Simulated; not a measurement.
# Molecular dynamics of TiO₂

Input file:

```yaml
accuracy: low
crystal:
  lattice:
    - [6.447039, -1.97329, 0.0]
    - [6.447039, 1.97329, 0.0]
    - [-2.020287, 0.0, 6.630792]
  atoms:
    - { symbol: Ti, position: [0.804714, 0.804714, 0.716238] }
    - { symbol: Ti, position: [0.099929, 0.099929, 0.710398] }
    - { symbol: Ti, position: [0.195286, 0.195286, 0.283762] }
    - { symbol: Ti, position: [0.900071, 0.900071, 0.289602] }
    - { symbol: O, position: [0.0583525, 0.0583525, 0.369979] }
    - { symbol: O, position: [0.638069, 0.638069, 0.706603] }
    - { symbol: O, position: [0.1328115, 0.1328115, 0.004709] }
    - { symbol: O, position: [0.9416475, 0.9416475, 0.630021] }
    - { symbol: O, position: [0.7365115, 0.7365115, 0.3475] }
    - { symbol: O, position: [0.8671885, 0.8671885, 0.995291] }
    - { symbol: O, position: [0.2634885, 0.2634885, 0.6525] }
    - { symbol: O, position: [0.361931, 0.361931, 0.293397] }
basis:
  ecutwfc: 420.0
kpoints:
  mp_grid: { grid: [3, 3, 2] }
hamiltonian:
  xc: lda
  pseudopotentials: { kind: paw, paw: { folder: soft_1 } }
scf:
  occupations: { method: fermi_dirac, width: 0.17 }
  lower_state_search: "off"
md:
  timestep: 1
  n_steps: 270
  ensemble: nvt_langevin
  temperature: 300.0
  initial_velocities: maxwell_boltzmann
  seed: 51693
  friction: 0.02
  temperature_schedule: [{ n_steps: 270, end_temperature: 2000.0 }]
```

Command:

```bash
$ dft run input.yaml --threads 1 --pin off --max-ram 3072MiB --backend cpu --events-out ev --progress --plain --runs-dir out
```

It starts from an unrelaxed structure (largest force component 0.96 eV/Å).

Output, in part (step lines):

```
md step     0: t =     0.00 fs  T =   275.0 K (target 300.0 K)  F+E_penalty+E_count = -14257.58548079 eV  E_kin = 0.426558 eV  (16 SCF iters)
md step     1: t =     1.00 fs  T =   282.7 K (target 303.1 K)  F+E_penalty+E_count = -14257.58578802 eV  E_kin = 0.438509 eV  (11 SCF iters)
md step     2: t =     2.00 fs  T =   274.8 K (target 309.4 K)  F+E_penalty+E_count = -14257.58523599 eV  E_kin = 0.426304 eV  (11 SCF iters)
md step     3: t =     3.00 fs  T =   281.7 K (target 315.7 K)  F+E_penalty+E_count = -14257.58260085 eV  E_kin = 0.436919 eV  (10 SCF iters)
md step     4: t =     4.00 fs  T =   295.0 K (target 322.0 K)  F+E_penalty+E_count = -14257.57614026 eV  E_kin = 0.457631 eV  (11 SCF iters)
md step     5: t =     5.00 fs  T =   309.3 K (target 328.3 K)  F+E_penalty+E_count = -14257.56827345 eV  E_kin = 0.479838 eV  (8 SCF iters)
md step     6: t =     6.00 fs  T =   299.7 K (target 334.6 K)  F+E_penalty+E_count = -14257.56082047 eV  E_kin = 0.464892 eV  (7 SCF iters)
md step     7: t =     7.00 fs  T =   310.6 K (target 340.9 K)  F+E_penalty+E_count = -14257.55248167 eV  E_kin = 0.481830 eV  (8 SCF iters)
[... lines left out ...]
md step   269: t =   269.00 fs  T =  1845.8 K (target 1990.6 K)  F+E_penalty+E_count = -14255.14605867 eV  E_kin = 2.863094 eV  (8 SCF iters)
md step   270: t =   270.00 fs  T =  1889.7 K (target 1996.9 K)  F+E_penalty+E_count = -14255.14921083 eV  E_kin = 2.931107 eV  (11 SCF iters)
```

The steps, from the saved trajectory:

| time (fs) | T (K) | potential energy less start (eV) |
| --- | --- | --- |
| 0 | 275 | 0.000 |
| 9 | 277 | 0.054 |
| 18 | 290 | 0.061 |
| 27 | 386 | 0.042 |
| 36 | 409 | 0.038 |
| 45 | 380 | 0.072 |
| 54 | 379 | 0.117 |
| 63 | 432 | 0.215 |
| 72 | 537 | 0.211 |
| 81 | 452 | 0.361 |
| 90 | 781 | 0.248 |
| 99 | 697 | 0.403 |
| 108 | 853 | 0.343 |
| 117 | 836 | 0.400 |
| 126 | 764 | 0.729 |
| 135 | 1011 | 0.694 |
| 144 | 820 | 0.820 |
| 153 | 802 | 0.852 |
| 162 | 760 | 1.041 |
| 171 | 892 | 1.134 |
| 180 | 1114 | 0.742 |
| 189 | 1141 | 0.716 |
| 198 | 924 | 0.875 |
| 207 | 1616 | 0.568 |
| 216 | 1384 | 1.135 |
| 225 | 1180 | 1.734 |
| 234 | 1645 | 1.579 |
| 243 | 1761 | 1.374 |
| 252 | 1857 | 1.324 |
| 261 | 1955 | 2.079 |
| 270 | 1890 | 2.436 |

All steps were run. The schedule's set-point averaged 1575 K over the second half and the system 1291 K, so it lags behind the ramp. A run of 0.27 ps of so small a system gives no equilibrium averages. Limits of this set-up: coarse k mesh, PAW files made for another functional, low accuracy level.

Mean squared displacements from the first frame to the last, about the centre of mass: Ti 0.04 Å², O 0.11 Å².

Last frame:

```xyz
12
Lattice="6.4470 -1.9733 0.0000 6.4470 1.9733 0.0000 -2.0203 0.0000 6.6308" Properties=species:S:1:pos:R:3
Ti 8.843 -0.076 4.877
Ti -0.274 0.112 4.592
Ti 1.761 -0.153 1.624
Ti 10.834 -0.021 1.899
O -0.352 0.262 2.469
O 6.399 0.205 4.458
O 1.785 -0.251 -0.178
O 10.406 0.378 4.194
O 8.713 0.018 2.326
O 9.145 0.185 6.500
O 1.525 0.268 4.069
O 3.715 0.208 1.850
```

Time of the run: 33 min on 1 thread of Arm Neoverse V2, on a shared host, peak memory 0.44 GiB.
